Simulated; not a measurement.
# BeRhS3: from a guess to a relaxed structure

The task: take a trial cell of BeRhS3 to zero force and stress.

Computed with an electronic-structure code (DFT PBE, scalar-relativistic, plane waves, PAW, unless a step's input says otherwise).

## Step 1: The system as given

The structure is cubic, space group Pm-3m (No. 221). Conventional cell: a = 4.325 Å, b = 4.325 Å, c = 4.325 Å, α = 90.00°, β = 90.00°, γ = 90.00°. Be (site symmetry m-3m) has 12 S at 3.06 Å as nearest neighbours. Rh (site symmetry m-3m) has 6 S at 2.16 Å as nearest neighbours. S (site symmetry 4/mmm) is surrounded by 2 Rh at 2.16 Å and 4 Be at 3.06 Å.

Coordinates:

```
Be Rh S
1.0
     4.32471    0.00000    0.00000
     0.00000    4.32471    0.00000
     0.00000    0.00000    4.32471
Be Rh S
1 1 3
Cartesian
  2.1624 2.1624 2.1624
  0.0000 0.0000 0.0000
  2.1624 0.0000 0.0000
  0.0000 2.1624 0.0000
  0.0000 0.0000 2.1624
```

A structure generator made this guess: species swapped into a database cell of AlFe3H (Pm-3m, No. 221), with Be on the Al sites, S on the Fe sites and Rh on the H sites. Its size is a rough estimate.

## Step 2: Probe: one point on a coarse mesh

The input, input.yaml:

```yaml
crystal:
  lattice:
    - [4.32470829, 0.0, 0.0]
    - [0.0, 4.32470829, 0.0]
    - [0.0, 0.0, 4.32470829]
  atoms:
    - { symbol: Be, position: [0.5, 0.5, 0.5] }
    - { symbol: Rh, position: [0.0, 0.0, 0.0], spin: 1.0 }
    - { symbol: S, position: [0.5, 0.0, 0.0] }
    - { symbol: S, position: [0.0, 0.5, 0.0] }
    - { symbol: S, position: [0.0, 0.0, 0.5] }
basis:
  ecutwfc: 420
kpoints:
  mp_grid: { grid: [4, 4, 4] }
hamiltonian:
  xc: pbe
scf:
  occupations: { method: gaussian, width: 0.1 }
  lower_state_search: "off"
output:
  forces: true
  stress: true
  eigenvalues: true
  populations: true
magnetization:
  spin_polarized: true
```

On the command line:

```
$ dft run input.yaml --threads 1 --pin off --max-ram 2560MiB --backend cpu --events-out ev --progress --plain --runs-dir out
```

Standard output, shortened:

```text
[...]
SCF converged after 18 iterations
Magnetization: 0.0001 μB (18.5000 up, 18.5000 down)
Absolute magnetization: 0.0001 μB (∫|ρ↑−ρ↓|, with the PAW one-centre terms)
Spin contamination: 0.0000 ħ² per cell (⟨S²⟩ above its minimum at these occupations)
Per-site moments (μB) at R_I (Å): [(6.186541341182717e-6, 1.2614376053864798), (1.9184569089418267e-5, 0.8919710848125001), (4.3599530904464275e-6, 0.8919710848125001), (4.3599530903782405e-6, 0.8919710848125001), (4.359953090385444e-6, 0.8919710848125001)]
Free energy (F): -9196.495251 eV
[...]
E sigma→0 (E₀):  -9196.476826 eV
Entropy (-TS):   -0.036850 eV (-7.370 meV/atom)
Fermi energy:    9.374829 eV
[...]
--- Forces (eV/Å), atoms counted from 1 ---
  atom   1  Be     0.00000000     0.00000000     0.00000000
  atom   2  Rh    -0.00000000    -0.00000000    -0.00000000
  atom   3  S      0.00000000    -0.00000000     0.00000000
  atom   4  S      0.00000000     0.00000000     0.00000000
  atom   5  S      0.00000000     0.00000000     0.00000000
[...]
--- Stress (GPa, compression-positive) ---
       25.596536       0.000000       0.000000
        0.000000      25.596536       0.000000
        0.000000       0.000000      25.596536
  P = ⅓ Tr σ = 25.5965 GPa (255.965 kbar)
--- Band table (eV; the first three rows and the last of 20) ---
  k-point 0 ↑: bands = ["-70.1881", "-38.2023", "-38.2023", "-38.2023", "-5.8045", "-3.5541", "-3.5541", "4.1322", "4.1322", "4.1322", "5.4051", "5.4051", "5.4051", "7.9093", "7.9093", "8.0650", "8.0650", "8.0650", "8.2964", "8.8896", "8.8896", "8.8896", "14.8612", "14.8612"]
[...]
--- Löwdin populations: 5 sites ---
  site symbol       q [e]    m [muB]
     0     Be      0.9417     0.0000
     1     Rh     16.5719     0.0000
     2      S      6.3135     0.0000
     3      S      6.3135     0.0000
     4      S      6.3135     0.0000
  spilling = 0.014757 (of n_electrons = 37.000000)
```

It took 4.5 s on 1 thread of Arm Neoverse V2, shared host; peak memory 0.33 GiB.

Site by site:

```tsv
atom	Löwdin electrons
Be1	0.94
Rh2	16.57
S3	6.31
S4	6.31
S5	6.31
```

The Löwdin counts miss 0.55 of the 37 electrons, which the atomic orbitals do not span, so they are no charges.

From the probe: pressure 25.6 GPa, largest force 0.00 eV/Å, gap on this mesh none (metal). A guess like this is first relaxed loosely on the coarse mesh.

## Step 3: Rough relaxation on the coarse mesh

input.yaml, as its differences from that of step 2:

```diff
@@ -27 +27,6 @@
   spin_polarized: true
+relax:
+  adjacent_minimum: "off"
+  f_tol: 0.04
+  max_steps: 70
+  cell: { stress_tol: 0.4 }
```

On the command line:

```
$ dft run input.yaml --threads 1 --pin off --max-ram 2560MiB --backend cpu --events-out ev --progress --plain --runs-dir out
```

Standard output:

```text
Warning: RAYON_NUM_THREADS=1 ignored (pool sized by the plan → 1); use --threads N
Engine: dft, aarch64-unknown-linux-gnu
Pseudopotentials: kind: paw
Pseudopotential: Be, paw, valence charge 2, recommended cutoff 420 eV (normal), Be.paw
Pseudopotential: Rh, paw, valence charge 17, recommended cutoff 420 eV (normal), Rh.paw
Pseudopotential: S, paw, valence charge 6, recommended cutoff 420 eV (normal), S.paw
Functional definition: PBE
  parameter kappa = 0.804
  parameter beta = 0.06672455060314922
  exchange = pbe_x(kappa = kappa, mu = beta*pi^2/3)
  correlation = pbe_c(beta = beta)
Crystal: 5 atoms, lattice volume = 80.885 Å³
Basis set: ecut = 420 eV, 1575 PW (Γ), exchange–correlation on 60×60×60 points (8 copies of the dense FFT grid, shifted against one another)
Bands: 24, of which v1, the nominal top of the filled ones, is band 19 counted from 1 (18 counted from 0)
Symmetry: 48 space group operations
Space group: Pm-3m (ITA 221), of the structure as read, at distance tolerance 4.3e-5 Å
Magnetic group: BNS 221.92 (UNI 1594), of the structure as read, at distance tolerance 4.3e-5 Å
k-points: 10 of 64
Non-local potential: Be, projectors of the file, l = 0: 2, l = 1: 2, l = 2: 1
Non-local potential: Rh, projectors of the file, l = 0: 3, l = 1: 2, l = 2: 2, l = 3: 1
Non-local potential: S, projectors of the file, l = 0: 2, l = 1: 2, l = 2: 2
PAW form: soft (Blöchl's): semilocal exchange-correlation on the pseudo side does not see the compensation charge
PAW one-centre angular grid: Be, 110 points (default); XC on 64 Gauss nodes
PAW one-centre angular grid: Rh, 590 points (default); XC on 64 Gauss nodes
PAW one-centre angular grid: S, 110 points (default); XC on 64 Gauss nodes
Starting moments: Σ|m| = 1 μB on 1 of 5 sites
Initial wavefunctions: pseudopotential atomic-orbital guess
Functional: x = pbe(κ = 0.804, μ = 0.2195149727645171), c = pbe(β = 0.06672455060314922)
SCF iter   1: F=—  HF=-9198.699113 eV  |F-HF|=—  |Δ(HF+E_count)|=         —  Δρ=7.95e-2 (↑7.95e-2 ↓4.34e-2)  dr2=1.66e1  dr2_m=3.41e-1  M=0.257 μB ∫|m|=0.372 μB  β_m=0.30  ethr=3.10e-3  ⟨swp⟩=5.7  Hψ=2211  notcnv=0
preconditioner: auto → Kerker (q_TF=auto, 2.395 Å⁻¹)  [metal: Δε(μ)=0.063 eV  Ē_g=8.518 eV  σ=0.100 eV  W_gap=0.34  n_scr=18 (ndim 8)  ℏωp=22.2 eV  f_vac=0.000  D(μ)=3.62/eV (n_scr^D=26)]
spin=Collinear: Kerker preconditioning applied to the charge; magnetization (m = ρ↑ − ρ↓) channel mixes plain (no charge-response kernel on spin).
SCF iter   2: F=—  HF=-9196.596321 eV  |F-HF|=—  |Δ(HF+E_count)|=    2.10e0  Δρ=2.11e-2 (↑1.81e-2 ↓2.11e-2)  dr2=7.24e-1  dr2_m=1.08e-1  M=0.606 μB ∫|m|=0.614 μB  β_m=0.30  ethr=3.10e-3  ⟨swp⟩=2.8  Hψ=1120  notcnv=0  defer=11
SCF iter   3: F=—  HF=-9196.540686 eV  |F-HF|=—  |Δ(HF+E_count)|=   5.56e-2  Δρ=1.66e-2 (↑1.22e-2 ↓1.66e-2)  dr2=4.19e-1  dr2_m=6.74e-2  M=0.590 μB ∫|m|=0.596 μB  β_m=0.30  ethr=1.96e-3  ⟨swp⟩=1.6  Hψ=577  notcnv=0  defer=8
SCF iter   4: F=—  HF=-9196.487473 eV  |F-HF|=—  |Δ(HF+E_count)|=   5.32e-2  Δρ=9.29e-3 (↑9.29e-3 ↓6.23e-3)  dr2=2.82e-2  dr2_m=4.11e-2  M=0.597 μB ∫|m|=0.597 μB  β_m=0.30  ethr=1.13e-3  ⟨swp⟩=2.7  Hψ=757  notcnv=0  defer=8
SCF iter   5: F=—  HF=-9196.485992 eV  |F-HF|=—  |Δ(HF+E_count)|=   1.48e-3  Δρ=6.31e-3 (↑5.47e-3 ↓6.31e-3)  dr2=6.81e-3  dr2_m=2.44e-2  M=0.598 μB ∫|m|=0.598 μB  β_m=0.30  ethr=7.63e-5  ⟨swp⟩=2.1  Hψ=828  notcnv=0  defer=9
SCF iter   6: F=—  HF=-9196.486687 eV  |F-HF|=—  |Δ(HF+E_count)|=   6.95e-4  Δρ=4.65e-3 (↑4.56e-3 ↓4.65e-3)  dr2=5.15e-4  dr2_m=1.56e-2  M=0.579 μB ∫|m|=0.579 μB  β_m=0.30  ethr=1.84e-5  ⟨swp⟩=2.3  Hψ=760  notcnv=0  defer=8
SCF iter   7: F=—  HF=-9196.488935 eV  |F-HF|=—  |Δ(HF+E_count)|=   2.25e-3  Δρ=3.75e-3 (↑3.68e-3 ↓3.75e-3)  dr2=2.50e-4  dr2_m=1.02e-2  M=0.561 μB ∫|m|=0.561 μB  β_m=0.30  ethr=1.39e-6  ⟨swp⟩=2.5  Hψ=873  notcnv=0  defer=8
Mixer restart at iter 7: flushing history
spin-set hold released at iteration 7 (site moments contracting): the magnetisation degrees of freedom join the quasi-Newton model from the next iteration; the mixer history was flushed
SCF iter   8: F=—  HF=-9196.490349 eV  |F-HF|=—  |Δ(HF+E_count)|=   1.41e-3  Δρ=3.06e-3 (↑3.06e-3 ↓3.02e-3)  dr2=8.45e-5  dr2_m=6.82e-3  M=0.544 μB ∫|m|=0.544 μB  β_m=0.51  ethr=6.76e-7  ⟨swp⟩=2.2  Hψ=707  notcnv=0  defer=8
SCF iter   9: F=—  HF=-9196.493340 eV  |F-HF|=—  |Δ(HF+E_count)|=   2.99e-3  Δρ=1.37e-3 (↑8.94e-4 ↓1.37e-3)  dr2=3.33e-4  dr2_m=9.44e-4  M=0.465 μB ∫|m|=0.466 μB  β_m=0.72  ethr=2.28e-7  ⟨swp⟩=3.0  Hψ=953  notcnv=0  defer=9
SCF iter  10: F=—  HF=-9196.494001 eV  |F-HF|=—  |Δ(HF+E_count)|=   6.60e-4  Δρ=8.56e-4 (↑8.56e-4 ↓5.66e-4)  dr2=3.08e-4  dr2_m=3.44e-4  M=0.403 μB ∫|m|=0.403 μB  β_m=0.86  ethr=2.28e-7  ⟨swp⟩=2.4  Hψ=854  notcnv=0  defer=9
SCF iter  11: F=—  HF=-9196.494567 eV  |F-HF|=—  |Δ(HF+E_count)|=   5.67e-4  Δρ=5.50e-4 (↑4.56e-4 ↓5.50e-4)  dr2=3.72e-5  dr2_m=1.83e-4  M=0.327 μB ∫|m|=0.327 μB  β_m=0.54  ethr=2.28e-7  ⟨swp⟩=2.2  Hψ=856  notcnv=0  defer=9
SCF iter  12: F=—  HF=-9196.495199 eV  |F-HF|=—  |Δ(HF+E_count)|=   6.31e-4  Δρ=2.72e-4 (↑2.72e-4 ↓2.72e-4)  dr2=2.00e-6  dr2_m=5.44e-5  M=0.197 μB ∫|m|=0.197 μB  β_m=0.97  ethr=1.01e-7  ⟨swp⟩=3.2  Hψ=1021  notcnv=0  defer=9
SCF iter  13: F=—  HF=-9196.495231 eV  |F-HF|=—  |Δ(HF+E_count)|=   3.25e-5  Δρ=8.40e-5 (↑7.37e-5 ↓8.40e-5)  dr2=1.68e-5  dr2_m=2.29e-6  M=0.036 μB ∫|m|=0.036 μB  β_m=0.98  ethr=5.40e-9  ⟨swp⟩=3.2  Hψ=1251  notcnv=0  defer=9
SCF iter  14: F=—  HF=-9196.495245 eV  |F-HF|=—  |Δ(HF+E_count)|=   1.41e-5  Δρ=3.24e-5 (↑3.24e-5 ↓2.75e-5)  dr2=1.40e-7  dr2_m=6.50e-7  M=0.013 μB ∫|m|=0.013 μB  β_m=0.99  ethr=5.40e-9  ⟨swp⟩=2.2  Hψ=858  notcnv=0  defer=9
SCF iter  15: F=—  HF=-9196.495250 eV  |F-HF|=—  |Δ(HF+E_count)|=   4.17e-6  Δρ=1.61e-5 (↑1.61e-5 ↓1.55e-5)  dr2=8.07e-8  dr2_m=1.77e-7  M=0.009 μB ∫|m|=0.009 μB  β_m=1.00  ethr=2.70e-10  ⟨swp⟩=8.1  Hψ=2241  notcnv=0
iter 16 did not close the SCF: its close was put off for a magnetic moment that had not settled (scf_convergence_deferred on its scf_iter line)
SCF iter  16: F=-9196.495251 eV  HF=-9196.495251 eV  |F-HF|=1.23e-9  |Δ(HF+E_count)|=   1.57e-6  Δρ=5.58e-6 (↑4.24e-6 ↓5.58e-6)  dr2=3.82e-8  dr2_m=1.26e-8  M=0.003 μB ∫|m|=0.003 μB  β_m=1.00  ethr=2.18e-10  ⟨swp⟩=5.3  Hψ=2039  notcnv=0
iter 17 did not close the SCF: its close was put off for a magnetic moment that had not settled (scf_convergence_deferred on its scf_iter line)
SCF iter  17: F=-9196.495251 eV  HF=-9196.495251 eV  |F-HF|=1.34e-9  |Δ(HF+E_count)|=   1.19e-7  Δρ=1.22e-6 (↑1.22e-6 ↓1.06e-6)  dr2=1.03e-9  dr2_m=7.95e-10  M=0.000 μB ∫|m|=0.000 μB  β_m=1.00  ethr=1.03e-10  ⟨swp⟩=2.2  Hψ=1755  notcnv=0
SCF iter  18: F=-9196.495251 eV  HF=-9196.495251 eV  |F-HF|=1.21e-9  |Δ(HF+E_count)|=   5.36e-9  Δρ=5.42e-7 (↑5.42e-7 ↓4.36e-7)  dr2=1.32e-9  dr2_m=4.96e-12  M=0.000 μB ∫|m|=0.000 μB  ethr=2.78e-12  ⟨swp⟩=1.1  Hψ=1389  notcnv=0
WARN: the starting moments were not kept: the SCF closed with an absolute magnetisation of 5.2e-5 μB, where they sum to 1 μB in size (1 site). That is at most 0.1 of that sum. Measured as dr2_m measures the in/out step, that magnetisation stands 3.9e-10 eV from none, at or under the dr2_threshold of 1.0e-7 eV: it is no larger than a step whose dr2_m would equal this threshold. The system may hold no moment; this SCF shows only that its start led to no more than that. To try another start: raise the starting moments (crystal.atoms[].spin, magnetization.per_species, magnetization.initial_magnetization, or on a non-collinear deck that types none of these the spinor_matrix: blocks that start its atoms; where the total moment is fixed, keep their sum and leave initial_magnetization as it is; typed ones take the place of any that the run laid by itself, positive ones on a crystal's lanthanoids without a Hubbard term where scf.initial_density.shell_occupations: [] is typed) or, if the notice of its spin-set hold's release reads "site moments contracting" or "site moments show no strong build", lengthen the hold (scf.mixing.spin_hold: { on: { confirm: 4 } }). Each may lead to a state that holds a moment. A second SCF, from the converged charge density, with the starting moments and any scf.initial_density.shell_occupations laid on it anew, would have followed, and was not run: the deck does not ask for one (magnetization.retry_lost_moments is false, the default). To let it run, set magnetization.retry_lost_moments: true and run the deck again, where that key's refused combinations let it; where memory then withholds it, that run's warning says so.
SCF 1 converged in 18 iterations: F = -9196.495251 eV  dr2 = 1.32e-9
relax step   1: F+E_penalty+E_count = -9196.49525127 eV  Δ(F+E_penalty+E_count) = +0.000e0 eV  max|allowed force component| = 4.604e-29 eV/Å  Δτ_max = 0.0000 Å  P = +25.597 GPa  Ω = 80.885 Å³  (18 SCF iters, dr2 threshold 1.00e-7 eV, accepted)
[... 25 lines left out ...]
relax step   2: F+E_penalty+E_count = -9197.61275828 eV  Δ(F+E_penalty+E_count) = -1.118e0 eV  max|allowed force component| = 1.027e-30 eV/Å  Δτ_max = 0.0000 Å  P = +5.517 GPa  Ω = 93.301 Å³  energy of the carried Pulay correction = -3.132e-3 eV  (12 SCF iters, dr2 threshold 5.00e-7 eV, accepted)
[... 21 lines left out ...]
relax step   3: F+E_penalty+E_count = -9197.69722978 eV  Δ(F+E_penalty+E_count) = -8.447e-2 eV  max|allowed force component| = 6.147e-31 eV/Å  Δτ_max = 0.0000 Å  P = +1.311 GPa  Ω = 97.402 Å³  energy of the carried Pulay correction = -4.072e-3 eV  (11 SCF iters, dr2 threshold 5.00e-7 eV, accepted)
[... 21 lines left out ...]
relax step   4: F+E_penalty+E_count = -9197.70288156 eV  Δ(F+E_penalty+E_count) = -5.652e-3 eV  max|allowed force component| = 2.258e-30 eV/Å  Δτ_max = 0.0000 Å  P = +0.114 GPa  Ω = 98.755 Å³  energy of the carried Pulay correction = -4.372e-3 eV  (10 SCF iters, dr2 threshold 5.00e-7 eV, accepted)
[... 14 lines left out ...]
relax step   5: F+E_penalty+E_count = -9197.71023327 eV  Δ(F+E_penalty+E_count) = -7.352e-3 eV  max|allowed force component| = 8.973e-31 eV/Å  Δτ_max = 0.0000 Å  P = +0.212 GPa  Ω = 98.755 Å³  stress off target by 2.12e-1 GPa  SCF on the basis re-selected at this cell (its energy is not comparable with the rows above)  (7 SCF iters)
basis re-selected at this cell: Δ(F+E_penalty+E_count) = -7.352e-3 eV, ΔP = +0.098 GPa vs the last step (what re-selecting the basis moved, of the pressure what is left beyond the Pulay correction that the steps carried, after the strain that the cell walked since its last selection, with what the two solves' SCF thresholds leave and, on support functions, any second-order correction that the steps lacked; it is no measure of the basis error at this ecutwfc). The dense FFT grid was sized anew with the basis: this SCF ran on 32×32×32 points, the steps before it on 30×30×30, so part of this shift can come from that change (see relax.cell in the input reference). This SCF's stress stands 2.12e-1 GPa from its target on what of the cell is left free (relax.cell.stress_tol is 4.00e-1 GPa) and its largest allowed force component is 8.97e-31 eV/Å (relax.f_tol is 4.00e-2 eV/Å): within both
SCF converged after 7 iterations
Magnetization: -0.0000 μB (18.5000 up, 18.5000 down)
Absolute magnetization: 0.0000 μB (∫|ρ↑−ρ↓|, with the PAW one-centre terms)
Spin contamination: 0.0000 ħ² per cell (⟨S²⟩ above its minimum at these occupations)
Per-site moments (μB) at R_I (Å): [(2.9071090772646416e-7, 1.3482225450684124), (-1.1960758282956825e-6, 0.95333730416646), (-6.1561125552735e-7, 0.95333730416646), (-6.156112555556713e-7, 0.95333730416646), (-6.156112556754467e-7, 0.95333730416646)]
Free energy (F): -9197.710233 eV
Harris-Foulkes:  -9197.710233 eV  (|F-HF|=5.64e-11)
Internal energy: -9197.676374 eV  (E = F + TS)
E sigma→0 (E₀):  -9197.693304 eV
Entropy (-TS):   -0.033859 eV (-6.772 meV/atom)
Fermi energy:    6.535891 eV
--- Per-component energies (eV) ---
  E_band       = -333.944616
  E_kinetic    = 903.082919
  E_local      = -3884.380681  (includes V_loc(G=0)·N_el)
  E_nonlocal   = 446.134370
  E_hartree    = 1520.952772
  E_xc         = -526.381513
  E_vxc        = -553.139947  (∫ρ·V_xc dr)
  E_paw        = -5447.149843  (= ΣΔE_a)
  E_vpaw       = -287.547734  (= ΣTr[D̂ρ^β])
  E_aug_tail   = 0.000859  (compensation charges beyond the density's cutoff)
  E_ewald      = -2209.935256
  E_smearing   = -0.033859  (= −TS)
  E_closure    = -0.000000  (closes the sum)
  Σ components = -9197.710233   (vs F -9197.710233, Δ=0.00e0)
--- Forces (eV/Å), atoms counted from 1 ---
  atom   1  Be    -0.00000000     0.00000000     0.00000000
  atom   2  Rh     0.00000000     0.00000000     0.00000000
  atom   3  S     -0.00000000     0.00000000    -0.00000000
  atom   4  S     -0.00000000    -0.00000000     0.00000000
  atom   5  S     -0.00000000    -0.00000000     0.00000000
  max |Σ_I F_I| component: 9.20e-31 eV/Å
--- Stress (GPa, compression-positive) ---
        0.212241      -0.000000       0.000000
       -0.000000       0.212241       0.000000
        0.000000       0.000000       0.212241
  P = ⅓ Tr σ = 0.2122 GPa (2.122 kbar)
--- Band table (eV; the first three rows and the last of 20) ---
  k-point 0 ↑: bands = ["-72.2492", "-40.1778", "-40.1778", "-40.1778", "-7.2166", "-5.4703", "-5.4703", "2.3342", "2.3342", "2.3342", "3.8178", "3.8178", "3.8178", "5.3505", "5.3505", "5.5153", "5.5778", "5.5778", "5.5778", "6.1128", "6.1128", "6.1128", "11.3355", "11.3355"]
  k-point 1 ↑: bands = ["-72.2492", "-40.1787", "-40.1778", "-40.1778", "-6.9798", "-5.5190", "-5.4523", "1.3790", "2.4276", "2.4276", "3.3880", "3.3880", "3.8288", "3.8945", "5.2325", "5.3938", "5.9275", "5.9275", "6.3314", "6.3314", "6.6796", "7.3752", "10.4017", "10.7935"]
  k-point 2 ↑: bands = ["-72.2492", "-40.1795", "-40.1778", "-40.1778", "-6.6774", "-5.6257", "-5.4342", "0.6869", "2.5942", "2.5942", "2.9940", "2.9940", "3.1539", "3.8400", "4.9817", "5.3795", "6.0646", "6.0646", "6.6478", "6.6478", "7.7785", "8.0427", "9.3363", "10.4219"]
  k-point 9 ↓: bands = ["-72.2491", "-40.1794", "-40.1794", "-40.1794", "-5.4446", "-5.4446", "-5.4446", "0.0603", "0.8986", "0.8986", "1.2916", "1.2916", "1.2916", "5.3361", "6.0880", "6.0880", "6.0880", "7.1061", "7.1061", "7.1061", "11.7048", "11.7048", "11.7048", "11.9054"]
--- Relaxed structure (4 steps of the walk, 4 accepted, 1 SCFs on fresh bases) ---
  F+E_penalty+E_count = -9197.71023327 eV   max|allowed force component| = 8.973e-31 eV/Å   (the final SCF, on the basis selected at the relaxed cell)
  cell:  # Å, volume = 98.7547 Å³
    - [4.622241474746473, -5.296307347064899e-34, 1.5407439555097887e-33]
    - [-1.6049416203226908e-35, 4.622241474746473, 0.0]
    - [1.0271626370065257e-33, -2.5679065925163143e-34, 4.622241474746473]
  atoms:
    - { symbol: Be, position: [0.5, 0.5, 0.5] }
    - { symbol: Rh, position: [4.750205415619029e-34, -3.5626540617144825e-35, 5.343981092571299e-35] }
    - { symbol: S, position: [0.5, -1.0984850023618982e-34, 2.241503180495225e-34] }
    - { symbol: S, position: [-1.0465296306285614e-33, 0.5, -7.273752042666412e-35] }
    - { symbol: S, position: [-8.090193598476179e-34, 3.0579447363047576e-34, 0.5] }
--- Löwdin populations: 5 sites ---
  site symbol       q [e]    m [muB]
     0     Be      1.0008     0.0000
     1     Rh     16.5409    -0.0000
     2      S      6.3435    -0.0000
     3      S      6.3435    -0.0000
     4      S      6.3435    -0.0000
  spilling = 0.011561 (of n_electrons = 37.000000)
```

Run time: 17 s. Hardware: 1 thread of Arm Neoverse V2, shared host; peak memory 0.36 GiB.

Step by step:

```csv
step,E - E(step 1) (eV/cell),largest force component (eV/Å),pressure (GPa),volume (Å³)
1,0.0000,0.0000,25.60,80.89
2,-1.1175,0.0000,5.52,93.30
3,-1.2020,0.0000,1.31,97.40
4,-1.2076,0.0000,0.11,98.75
5,-1.2150,0.0000,0.21,98.75
```

Step 1 is the start. Step 5 repeats the geometry before it on a plane-wave basis chosen anew for that cell, so its energy need not be comparable with the rows above.

|  | before | after | change |
| --- | --- | --- | --- |
| a (Å) | 4.325 | 4.622 | +6.9 % |
| b (Å) | 4.325 | 4.622 | +6.9 % |
| c (Å) | 4.325 | 4.622 | +6.9 % |
| volume (Å³/atom) | 16.18 | 19.75 | +22.1 % |
| shortest distance (Å) | 2.162 | 2.311 | +6.9 % |
| space group (0.01 Å) | Pm-3m | Pm-3m | same |

The run keeps the 48 symmetry operations of the start, so it could not have lowered the symmetry.

Site by site:

```tsv
atom	Löwdin electrons
Be1	1.00
Rh2	16.54
S3	6.34
S4	6.34
S5	6.34
```

The Löwdin counts miss 0.43 of the 37 electrons, which the atomic orbitals do not span, so they are no charges.

(Continued in part 2 of 2.)
